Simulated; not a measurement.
# GeH4O (singlet): B2PLYP, PBE-QIDH, RKS PBE0, RPA-PBE over a scan of the distance Ge1–O2, cc-pVTZ

Aim: run GeH4O (singlet) with these functionals over a scan of the distance Ge1–O2, and hold them against the top wave-function level at the same points.

The runs use an electronic-structure code, Gaussian basis; cc-pVTZ, all electrons in the functionals, frozen cores in the correlation of double hybrids and RPA.

Plan: B2PLYP, PBE-QIDH, RKS PBE0, RPA-PBE, at 1.601 Å; 1.783 Å; 1.982 Å; 2.411 Å; 3.232 Å; 4.897 Å (not every functional at every point).

### 1 The geometry

The geometry derives from a PBE0/def2-TZVP stationary point (not a proven minimum). One bond is set to the value named and the two fragments are kept rigid. No spin-orbit coupling is included. The filled d shell of Ge may be among the frozen orbitals whatever the setting's name suggests.

6 atoms, charge 0, spin multiplicity 1.

Atoms are counted from 1 here; the program's logs count them from 0.

Bond lengths: Ge1–O2 1.783 Å, Ge1–H3 1.541 Å, Ge1–H4 1.531 Å, Ge1–H5 1.541 Å, O2–H6 0.959 Å. Angles: O2–Ge1–H3 109.9°, O2–Ge1–H4 104.3°, O2–Ge1–H5 109.9°, H3–Ge1–H4 111.4°, H3–Ge1–H5 109.7°, H4–Ge1–H5 111.4°, Ge1–O2–H6 112.7°.

No dispersion term is added.

The geometry shown and the zero of energy belong to the point 1.783 Å. The yardstick, RCCSDT(Q), and other wave-function levels (R restricted, U unrestricted, valence and pair active spaces) come from earlier runs.

### 2 B2PLYP, 1.601 Å

in.yaml

```yaml
crystal:
  periodic: [false, false, false]
  atoms:
    - {symbol: Ge, position_ang: [0.000000, -0.009483, 0.282279]}
    - {symbol: O, position_ang: [0.000000, 0.095570, -1.315271]}
    - {symbol: H, position_ang: [1.259685, -0.757950, 0.759701]}
    - {symbol: H, position_ang: [0.000000, 1.445876, 0.757153]}
    - {symbol: H, position_ang: [-1.259685, -0.757950, 0.759701]}
    - {symbol: H, position_ang: [0.000000, -0.763545, -1.741978]}
basis:
  gaussian: {orbitals: cc-pVTZ}
hamiltonian: {xc: {name: B2PLYP}}
correlation: {electrons: outside_noble_gas}
```

Command:

```
$ dft run in.yaml --threads 2 --pin off --events-out ev --progress --plain --max-ram 16896MiB --backend cuda --devices 0, --max-vram 18GiB
```

The program printed:

```text
Functional definition: B2PLYP
  name "B2PLYP"
  cite "Grimme, J. Chem. Phys. 124, 034108 (2006) doi:10.1063/1.2148954"
  cite "Becke, Phys. Rev. A 38, 3098 (1988) doi:10.1103/PhysRevA.38.3098"
  cite "Lee, Yang & Parr, Phys. Rev. B 37, 785 (1988) doi:10.1103/PhysRevB.37.785"
  parameter a = 0.53
  parameter c = 0.27
  exchange = (1 - a)*b88_x + a*exact_x
  correlation = (1 - c)*lyp_c + c*(mp2_os + mp2_ss)
763 factors; integrals over basis functions are off by at most 1.1e-3 eV
mean field evaluation 1: about -58612.7908 eV, gradient 4.6e1 eV
mean field evaluation 2: about -58612.8184 eV, gradient 4.6e1 eV
mean field evaluation 4: about -58616.0589 eV, gradient 2.3e0 eV
mean field evaluation 8: about -58616.0715 eV, gradient 1.5e-1 eV
mean field evaluation 16: about -58616.0715 eV, gradient 5.0e-6 eV
mean field -58616.07152862 eV, -2154.1008972765 hartree, gradient 5.0e-6 eV, S^2 0.000000; 0 other end points of the search recorded, 0 dependent functions left out
15 core orbitals not correlated: weight in the atoms' cores, before any rotation towards them, 0.955 or more for the frozen orbitals, at most 0.042 for the correlated occupied ones
reference -58616.07165979 eV, -2154.1009020970 hartree; 7, 7 occupied and 107, 107 virtual orbitals, 763 factors
second order -12.14976042 eV of doubles, -0.00000000 eV of singles
Total energy: -58619.35209510 eV, -2154.2214558712 hartree
```

Wall time 1.5 s (1 × H100 (card shared with other runs) with 2 threads of AMD EPYC 7R13, shared host); peak host memory 0.82 GiB.

### 3 B2PLYP, 1.783 Å

in.yaml

```yaml
crystal:
  periodic: [false, false, false]
  atoms:
    - {symbol: Ge, position_ang: [0.000000, -0.011677, 0.315636]}
    - {symbol: O, position_ang: [0.000000, 0.105329, -1.463675]}
    - {symbol: H, position_ang: [1.259685, -0.760144, 0.793059]}
    - {symbol: H, position_ang: [0.000000, 1.443682, 0.790510]}
    - {symbol: H, position_ang: [-1.259685, -0.760144, 0.793059]}
    - {symbol: H, position_ang: [0.000000, -0.753786, -1.890382]}
basis:
  gaussian: {orbitals: cc-pVTZ}
hamiltonian: {xc: {name: B2PLYP}}
correlation: {electrons: outside_noble_gas}
```

The command is unchanged.

The program printed (excerpt; [...] marks lines left out):

```text
Functional definition: B2PLYP
  name "B2PLYP"
  cite "Grimme, J. Chem. Phys. 124, 034108 (2006) doi:10.1063/1.2148954"
  cite "Becke, Phys. Rev. A 38, 3098 (1988) doi:10.1103/PhysRevA.38.3098"
  cite "Lee, Yang & Parr, Phys. Rev. B 37, 785 (1988) doi:10.1103/PhysRevB.37.785"
[...]
764 factors; integrals over basis functions are off by at most 1.1e-3 eV
[...]
mean field -58616.65179004 eV, -2154.1222214904 hartree, gradient 4.4e-6 eV, S^2 0.000000; 0 other end points of the search recorded, 0 dependent functions left out
15 core orbitals not correlated: weight in the atoms' cores, before any rotation towards them, 0.989 or more for the frozen orbitals, at most 0.010 for the correlated occupied ones
reference -58616.65192465 eV, -2154.1222264372 hartree; 7, 7 occupied and 107, 107 virtual orbitals, 764 factors
second order -12.36686142 eV of doubles, -0.00000000 eV of singles
Total energy: -58619.99097723 eV, -2154.2449343564 hartree
```

It took 1.8 s on 1 × H100 (card shared with other runs) with 2 threads of AMD EPYC 7R13, shared host; peak host memory 0.82 GiB.

### 4 B2PLYP, 1.982 Å

in.yaml

```yaml
crystal:
  periodic: [false, false, false]
  atoms:
    - {symbol: Ge, position_ang: [0.000000, -0.014072, 0.352050]}
    - {symbol: O, position_ang: [0.000000, 0.115982, -1.625678]}
    - {symbol: H, position_ang: [1.259685, -0.762538, 0.829473]}
    - {symbol: H, position_ang: [0.000000, 1.441287, 0.826924]}
    - {symbol: H, position_ang: [-1.259685, -0.762539, 0.829473]}
    - {symbol: H, position_ang: [0.000000, -0.743133, -2.052385]}
basis:
  gaussian: {orbitals: cc-pVTZ}
hamiltonian: {xc: {name: B2PLYP}}
correlation: {electrons: outside_noble_gas}
```

The command is unchanged.

The program printed (excerpt; [...] marks lines left out):

```text
Functional definition: B2PLYP
  name "B2PLYP"
  cite "Grimme, J. Chem. Phys. 124, 034108 (2006) doi:10.1063/1.2148954"
  cite "Becke, Phys. Rev. A 38, 3098 (1988) doi:10.1103/PhysRevA.38.3098"
  cite "Lee, Yang & Parr, Phys. Rev. B 37, 785 (1988) doi:10.1103/PhysRevB.37.785"
[...]
763 factors; integrals over basis functions are off by at most 9.7e-4 eV
[...]
mean field -58616.24064952 eV, -2154.1071123548 hartree, gradient 2.9e-6 eV, S^2 0.000000; 0 other end points of the search recorded, 0 dependent functions left out
15 core orbitals not correlated: weight in the atoms' cores, before any rotation towards them, 0.997 or more for the frozen orbitals, at most 0.002 for the correlated occupied ones
reference -58616.24078926 eV, -2154.1071174902 hartree; 7, 7 occupied and 107, 107 virtual orbitals, 763 factors
second order -12.60099583 eV of doubles, -0.00000000 eV of singles
Total energy: -58619.64305813 eV, -2154.2321485652 hartree
```

Run time: 3 s. Hardware: 1 × H100 (card shared with other runs) with 2 threads of AMD EPYC 7R13, shared host; peak host memory 0.82 GiB.

From 1.783 Å: +33.6 kJ/mol.

### 5 B2PLYP, 2.411 Å

in.yaml

```yaml
crystal:
  periodic: [false, false, false]
  atoms:
    - {symbol: Ge, position_ang: [0.000000, -0.019238, 0.430612]}
    - {symbol: O, position_ang: [0.000000, 0.138966, -1.975192]}
    - {symbol: H, position_ang: [1.259685, -0.767705, 0.908035]}
    - {symbol: H, position_ang: [0.000000, 1.436121, 0.905486]}
    - {symbol: H, position_ang: [-1.259685, -0.767705, 0.908035]}
    - {symbol: H, position_ang: [0.000000, -0.720149, -2.401899]}
basis:
  gaussian: {orbitals: cc-pVTZ}
magnetization: {spin_polarized: true, initial_magnetization: 0}
hamiltonian: {xc: {name: B2PLYP}}
correlation: {electrons: outside_noble_gas}
```

Same command.

The program printed (excerpt; [...] marks lines left out):

```text
Functional definition: B2PLYP
  name "B2PLYP"
  cite "Grimme, J. Chem. Phys. 124, 034108 (2006) doi:10.1063/1.2148954"
  cite "Becke, Phys. Rev. A 38, 3098 (1988) doi:10.1103/PhysRevA.38.3098"
  cite "Lee, Yang & Parr, Phys. Rev. B 37, 785 (1988) doi:10.1103/PhysRevB.37.785"
[...]
767 factors; integrals over basis functions are off by at most 1.1e-3 eV
[...]
mean field -58614.48030416 eV, -2154.0424208562 hartree, gradient 3.2e-6 eV, S^2 0.000000; 4 other end points of the search recorded, 0 dependent functions left out
15 core orbitals not correlated: weight in the atoms' cores, before any rotation towards them, 0.999 or more for the frozen orbitals, at most 0.000 for the correlated occupied ones
reference -58614.48044958 eV, -2154.0424262003 hartree; 7, 7 occupied and 107, 107 virtual orbitals, 767 factors
second order -13.11995541 eV of doubles, -0.00000000 eV of singles
Total energy: -58618.02283754 eV, -2154.1726065568 hartree
```

It took 4 s on 1 × H100 (card shared with other runs) with 2 threads of AMD EPYC 7R13, shared host; peak host memory 0.83 GiB.

From the report: ⟨S²⟩ of the determinant 0.000 (pure singlet: 0.00).

From 1.783 Å: +189.9 kJ/mol.

### 6 B2PLYP, 3.232 Å

in.yaml

```yaml
crystal:
  periodic: [false, false, false]
  atoms:
    - {symbol: Ge, position_ang: [0.000000, -0.029124, 0.580961]}
    - {symbol: O, position_ang: [0.000000, 0.182951, -2.644074]}
    - {symbol: H, position_ang: [1.259685, -0.777591, 1.058383]}
    - {symbol: H, position_ang: [0.000000, 1.426235, 1.055835]}
    - {symbol: H, position_ang: [-1.259685, -0.777592, 1.058383]}
    - {symbol: H, position_ang: [0.000000, -0.676164, -3.070781]}
basis:
  gaussian: {orbitals: cc-pVTZ}
magnetization: {spin_polarized: true, initial_magnetization: 0}
hamiltonian: {xc: {name: B2PLYP}}
correlation: {electrons: outside_noble_gas}
```

The command is unchanged.

The program printed (excerpt; [...] marks lines left out):

```text
Functional definition: B2PLYP
  name "B2PLYP"
  cite "Grimme, J. Chem. Phys. 124, 034108 (2006) doi:10.1063/1.2148954"
  cite "Becke, Phys. Rev. A 38, 3098 (1988) doi:10.1103/PhysRevA.38.3098"
  cite "Lee, Yang & Parr, Phys. Rev. B 37, 785 (1988) doi:10.1103/PhysRevB.37.785"
[...]
766 factors; integrals over basis functions are off by at most 8.4e-4 eV
[...]
mean field -58612.95861644 eV, -2153.9864998637 hartree, gradient 2.9e-6 eV, S^2 0.872952; 6 other end points of the search recorded, 0 dependent functions left out
15 core orbitals not correlated: weight in the atoms' cores, before any rotation towards them, 0.999 or more for the frozen orbitals, at most 0.001 for the correlated occupied ones
reference -58612.95876590 eV, -2153.9865053563 hartree; 7, 7 occupied and 107, 107 virtual orbitals, 766 factors
second order -10.61085692 eV of doubles, -0.00000000 eV of singles
Total energy: -58615.82369727 eV, -2154.0917896423 hartree
```

Run time: 4.2 s. Hardware: 1 × H100 (card shared with other runs) with 2 threads of AMD EPYC 7R13, shared host; peak host memory 0.84 GiB.

From the report: ⟨S²⟩ of the determinant 0.873 (pure singlet: 0.00). The determinant of B2PLYP (⟨S²⟩ 0.87) is far from a pure spin state, so its energy mixes those of several spin states; that is harmless only where they are near-degenerate.

From 1.783 Å: +402.1 kJ/mol.

### 7 B2PLYP, 4.897 Å

in.yaml

```yaml
crystal:
  periodic: [false, false, false]
  atoms:
    - {symbol: Ge, position_ang: [0.000000, -0.049175, 0.885869]}
    - {symbol: O, position_ang: [0.000000, 0.272154, -4.000578]}
    - {symbol: H, position_ang: [1.259685, -0.797642, 1.363291]}
    - {symbol: H, position_ang: [0.000000, 1.406184, 1.360743]}
    - {symbol: H, position_ang: [-1.259685, -0.797642, 1.363291]}
    - {symbol: H, position_ang: [0.000000, -0.586961, -4.427285]}
basis:
  gaussian: {orbitals: cc-pVTZ}
magnetization: {spin_polarized: true, initial_magnetization: 0}
hamiltonian: {xc: {name: B2PLYP}}
correlation: {electrons: outside_noble_gas}
```

Same command.

The program printed (excerpt; [...] marks lines left out):

```text
Functional definition: B2PLYP
  name "B2PLYP"
  cite "Grimme, J. Chem. Phys. 124, 034108 (2006) doi:10.1063/1.2148954"
  cite "Becke, Phys. Rev. A 38, 3098 (1988) doi:10.1103/PhysRevA.38.3098"
  cite "Lee, Yang & Parr, Phys. Rev. B 37, 785 (1988) doi:10.1103/PhysRevB.37.785"
[...]
766 factors; integrals over basis functions are off by at most 8.6e-4 eV
[...]
mean field -58612.75990987 eV, -2153.9791975323 hartree, gradient 2.6e-10 eV, S^2 1.004372; 4 other end points of the search recorded, 0 dependent functions left out
15 core orbitals not correlated: weight in the atoms' cores, before any rotation towards them, 0.999 or more for the frozen orbitals, at most 0.001 for the correlated occupied ones
reference -58612.76007495 eV, -2153.9792035987 hartree; 7, 7 occupied and 107, 107 virtual orbitals, 766 factors
second order -10.18272442 eV of doubles, -0.00000000 eV of singles
Total energy: -58615.50941054 eV, -2154.0802398182 hartree
```

It took 4.3 s on 1 × H100 (card shared with other runs) with 2 threads of AMD EPYC 7R13, shared host; peak host memory 0.83 GiB.

From the report: ⟨S²⟩ of the determinant 1.004 (pure singlet: 0.00). The determinant of B2PLYP (⟨S²⟩ 1.00) is far from a pure spin state, so its energy mixes those of several spin states; that is harmless only where they are near-degenerate.

From 1.783 Å: +432.4 kJ/mol.

### 8 PBE-QIDH, 1.601 Å

in.yaml

```yaml
crystal:
  periodic: [false, false, false]
  atoms:
    - {symbol: Ge, position_ang: [0.000000, -0.009483, 0.282279]}
    - {symbol: O, position_ang: [0.000000, 0.095570, -1.315271]}
    - {symbol: H, position_ang: [1.259685, -0.757950, 0.759701]}
    - {symbol: H, position_ang: [0.000000, 1.445876, 0.757153]}
    - {symbol: H, position_ang: [-1.259685, -0.757950, 0.759701]}
    - {symbol: H, position_ang: [0.000000, -0.763545, -1.741978]}
basis:
  gaussian: {orbitals: cc-pVTZ}
hamiltonian: {xc: {name: PBE-QIDH}}
correlation: {electrons: outside_noble_gas}
```

The command is unchanged.

The program printed (excerpt; [...] marks lines left out):

```text
Functional definition: PBE-QIDH
  name "PBE-QIDH"
  cite "Brémond, Sancho-García, Pérez-Jiménez & Adamo, J. Chem. Phys. 141, 031101 (2014) doi:10.1063/1.4890314"
  cite "Perdew, Burke & Ernzerhof, Phys. Rev. Lett. 77, 3865 (1996) doi:10.1103/PhysRevLett.77.3865"
[...]
763 factors; integrals over basis functions are off by at most 1.1e-3 eV
[...]
mean field -58608.38014136 eV, -2153.8182440082 hartree, gradient 4.0e-6 eV, S^2 0.000000; 0 other end points of the search recorded, 0 dependent functions left out
15 core orbitals not correlated: weight in the atoms' cores, before any rotation towards them, 0.958 or more for the frozen orbitals, at most 0.039 for the correlated occupied ones
reference -58608.38015130 eV, -2153.8182443735 hartree; 7, 7 occupied and 107, 107 virtual orbitals, 763 factors
second order -11.30487998 eV of doubles, -0.00000000 eV of singles
Total energy: -58612.14844463 eV, -2153.9567265990 hartree
```

Wall time 1.5 s (1 × H100 (card shared with other runs) with 2 threads of AMD EPYC 7R13, shared host); peak host memory 0.82 GiB.

### 9 PBE-QIDH, 1.783 Å

in.yaml

```yaml
crystal:
  periodic: [false, false, false]
  atoms:
    - {symbol: Ge, position_ang: [0.000000, -0.011677, 0.315636]}
    - {symbol: O, position_ang: [0.000000, 0.105329, -1.463675]}
    - {symbol: H, position_ang: [1.259685, -0.760144, 0.793059]}
    - {symbol: H, position_ang: [0.000000, 1.443682, 0.790510]}
    - {symbol: H, position_ang: [-1.259685, -0.760144, 0.793059]}
    - {symbol: H, position_ang: [0.000000, -0.753786, -1.890382]}
basis:
  gaussian: {orbitals: cc-pVTZ}
hamiltonian: {xc: {name: PBE-QIDH}}
correlation: {electrons: outside_noble_gas}
```

The command is unchanged.

The program printed (excerpt; [...] marks lines left out):

```text
Functional definition: PBE-QIDH
  name "PBE-QIDH"
  cite "Brémond, Sancho-García, Pérez-Jiménez & Adamo, J. Chem. Phys. 141, 031101 (2014) doi:10.1063/1.4890314"
  cite "Perdew, Burke & Ernzerhof, Phys. Rev. Lett. 77, 3865 (1996) doi:10.1103/PhysRevLett.77.3865"
[...]
764 factors; integrals over basis functions are off by at most 1.1e-3 eV
[...]
mean field -58608.87510297 eV, -2153.8364335118 hartree, gradient 5.7e-6 eV, S^2 0.000000; 0 other end points of the search recorded, 0 dependent functions left out
15 core orbitals not correlated: weight in the atoms' cores, before any rotation towards them, 0.989 or more for the frozen orbitals, at most 0.009 for the correlated occupied ones
reference -58608.87511337 eV, -2153.8364338941 hartree; 7, 7 occupied and 107, 107 virtual orbitals, 764 factors
second order -11.47595056 eV of doubles, -0.00000000 eV of singles
Total energy: -58612.70043023 eV, -2153.9770116957 hartree
```

It took 2.7 s on 1 × H100 (card shared with other runs) with 2 threads of AMD EPYC 7R13, shared host; peak host memory 0.82 GiB.

### 10 PBE-QIDH, 1.982 Å

in.yaml

```yaml
crystal:
  periodic: [false, false, false]
  atoms:
    - {symbol: Ge, position_ang: [0.000000, -0.014072, 0.352050]}
    - {symbol: O, position_ang: [0.000000, 0.115982, -1.625678]}
    - {symbol: H, position_ang: [1.259685, -0.762538, 0.829473]}
    - {symbol: H, position_ang: [0.000000, 1.441287, 0.826924]}
    - {symbol: H, position_ang: [-1.259685, -0.762539, 0.829473]}
    - {symbol: H, position_ang: [0.000000, -0.743133, -2.052385]}
basis:
  gaussian: {orbitals: cc-pVTZ}
hamiltonian: {xc: {name: PBE-QIDH}}
correlation: {electrons: outside_noble_gas}
```

Launched as before.

The program printed (excerpt; [...] marks lines left out):

```text
Functional definition: PBE-QIDH
  name "PBE-QIDH"
  cite "Brémond, Sancho-García, Pérez-Jiménez & Adamo, J. Chem. Phys. 141, 031101 (2014) doi:10.1063/1.4890314"
  cite "Perdew, Burke & Ernzerhof, Phys. Rev. Lett. 77, 3865 (1996) doi:10.1103/PhysRevLett.77.3865"
[...]
763 factors; integrals over basis functions are off by at most 9.7e-4 eV
[...]
mean field -58608.37916300 eV, -2153.8182080541 hartree, gradient 3.0e-6 eV, S^2 0.000000; 0 other end points of the search recorded, 0 dependent functions left out
15 core orbitals not correlated: weight in the atoms' cores, before any rotation towards them, 0.997 or more for the frozen orbitals, at most 0.002 for the correlated occupied ones
reference -58608.37917396 eV, -2153.8182084568 hartree; 7, 7 occupied and 107, 107 virtual orbitals, 763 factors
second order -11.65769685 eV of doubles, -0.00000000 eV of singles
Total energy: -58612.26507291 eV, -2153.9610126093 hartree
```

It took 2.7 s on 1 × H100 (card shared with other runs) with 2 threads of AMD EPYC 7R13, shared host; peak host memory 0.81 GiB.

From 1.783 Å: +42.0 kJ/mol.

### 11 PBE-QIDH, 2.411 Å

in.yaml

```yaml
crystal:
  periodic: [false, false, false]
  atoms:
    - {symbol: Ge, position_ang: [0.000000, -0.019238, 0.430612]}
    - {symbol: O, position_ang: [0.000000, 0.138966, -1.975192]}
    - {symbol: H, position_ang: [1.259685, -0.767705, 0.908035]}
    - {symbol: H, position_ang: [0.000000, 1.436121, 0.905486]}
    - {symbol: H, position_ang: [-1.259685, -0.767705, 0.908035]}
    - {symbol: H, position_ang: [0.000000, -0.720149, -2.401899]}
basis:
  gaussian: {orbitals: cc-pVTZ}
magnetization: {spin_polarized: true, initial_magnetization: 0}
hamiltonian: {xc: {name: PBE-QIDH}}
correlation: {electrons: outside_noble_gas}
```

The command is unchanged.

The program printed (excerpt; [...] marks lines left out):

```text
Functional definition: PBE-QIDH
  name "PBE-QIDH"
  cite "Brémond, Sancho-García, Pérez-Jiménez & Adamo, J. Chem. Phys. 141, 031101 (2014) doi:10.1063/1.4890314"
  cite "Perdew, Burke & Ernzerhof, Phys. Rev. Lett. 77, 3865 (1996) doi:10.1103/PhysRevLett.77.3865"
[...]
767 factors; integrals over basis functions are off by at most 1.1e-3 eV
[...]
mean field -58606.46591789 eV, -2153.7478975929 hartree, gradient 3.9e-6 eV, S^2 0.000000; 2 other end points of the search recorded, 0 dependent functions left out
15 core orbitals not correlated: weight in the atoms' cores, before any rotation towards them, 1.000 or more for the frozen orbitals, at most 0.000 for the correlated occupied ones
reference -58606.46592939 eV, -2153.7478980156 hartree; 7, 7 occupied and 107, 107 virtual orbitals, 767 factors
second order -12.04512816 eV of doubles, -0.00000000 eV of singles
Total energy: -58610.48097211 eV, -2153.8954481140 hartree
```

It took 2.4 s on 1 × H100 (card shared with other runs) with 2 threads of AMD EPYC 7R13, shared host; peak host memory 0.83 GiB.

From the report: ⟨S²⟩ of the determinant 0.000 (pure singlet: 0.00).

From 1.783 Å: +214.1 kJ/mol.

### 12 PBE-QIDH, 3.232 Å

in.yaml

```yaml
crystal:
  periodic: [false, false, false]
  atoms:
    - {symbol: Ge, position_ang: [0.000000, -0.029124, 0.580961]}
    - {symbol: O, position_ang: [0.000000, 0.182951, -2.644074]}
    - {symbol: H, position_ang: [1.259685, -0.777591, 1.058383]}
    - {symbol: H, position_ang: [0.000000, 1.426235, 1.055835]}
    - {symbol: H, position_ang: [-1.259685, -0.777592, 1.058383]}
    - {symbol: H, position_ang: [0.000000, -0.676164, -3.070781]}
basis:
  gaussian: {orbitals: cc-pVTZ}
magnetization: {spin_polarized: true, initial_magnetization: 0}
hamiltonian: {xc: {name: PBE-QIDH}}
correlation: {electrons: outside_noble_gas}
```

Launched as before.

The program printed (excerpt; [...] marks lines left out):

```text
Functional definition: PBE-QIDH
  name "PBE-QIDH"
  cite "Brémond, Sancho-García, Pérez-Jiménez & Adamo, J. Chem. Phys. 141, 031101 (2014) doi:10.1063/1.4890314"
  cite "Perdew, Burke & Ernzerhof, Phys. Rev. Lett. 77, 3865 (1996) doi:10.1103/PhysRevLett.77.3865"
[...]
766 factors; integrals over basis functions are off by at most 8.4e-4 eV
[...]
mean field -58605.16895788 eV, -2153.7002351917 hartree, gradient 2.8e-6 eV, S^2 0.923932; 5 other end points of the search recorded, 0 dependent functions left out
15 core orbitals not correlated: weight in the atoms' cores, before any rotation towards them, 0.999 or more for the frozen orbitals, at most 0.000 for the correlated occupied ones
reference -58605.16897006 eV, -2153.7002356395 hartree; 7, 7 occupied and 107, 107 virtual orbitals, 766 factors
second order -9.71870547 eV of doubles, -0.00000000 eV of singles
Total energy: -58608.40853855 eV, -2153.8192875856 hartree
```

It took 5.5 s on 1 × H100 (card shared with other runs) with 2 threads of AMD EPYC 7R13, shared host; peak host memory 0.84 GiB.

From the report: ⟨S²⟩ of the determinant 0.924 (pure singlet: 0.00). The determinant of PBE-QIDH (⟨S²⟩ 0.92) is far from a pure spin state, so its energy mixes those of several spin states; that is harmless only where they are near-degenerate.

From 1.783 Å: +414.1 kJ/mol.

[end of part 1 of 2]
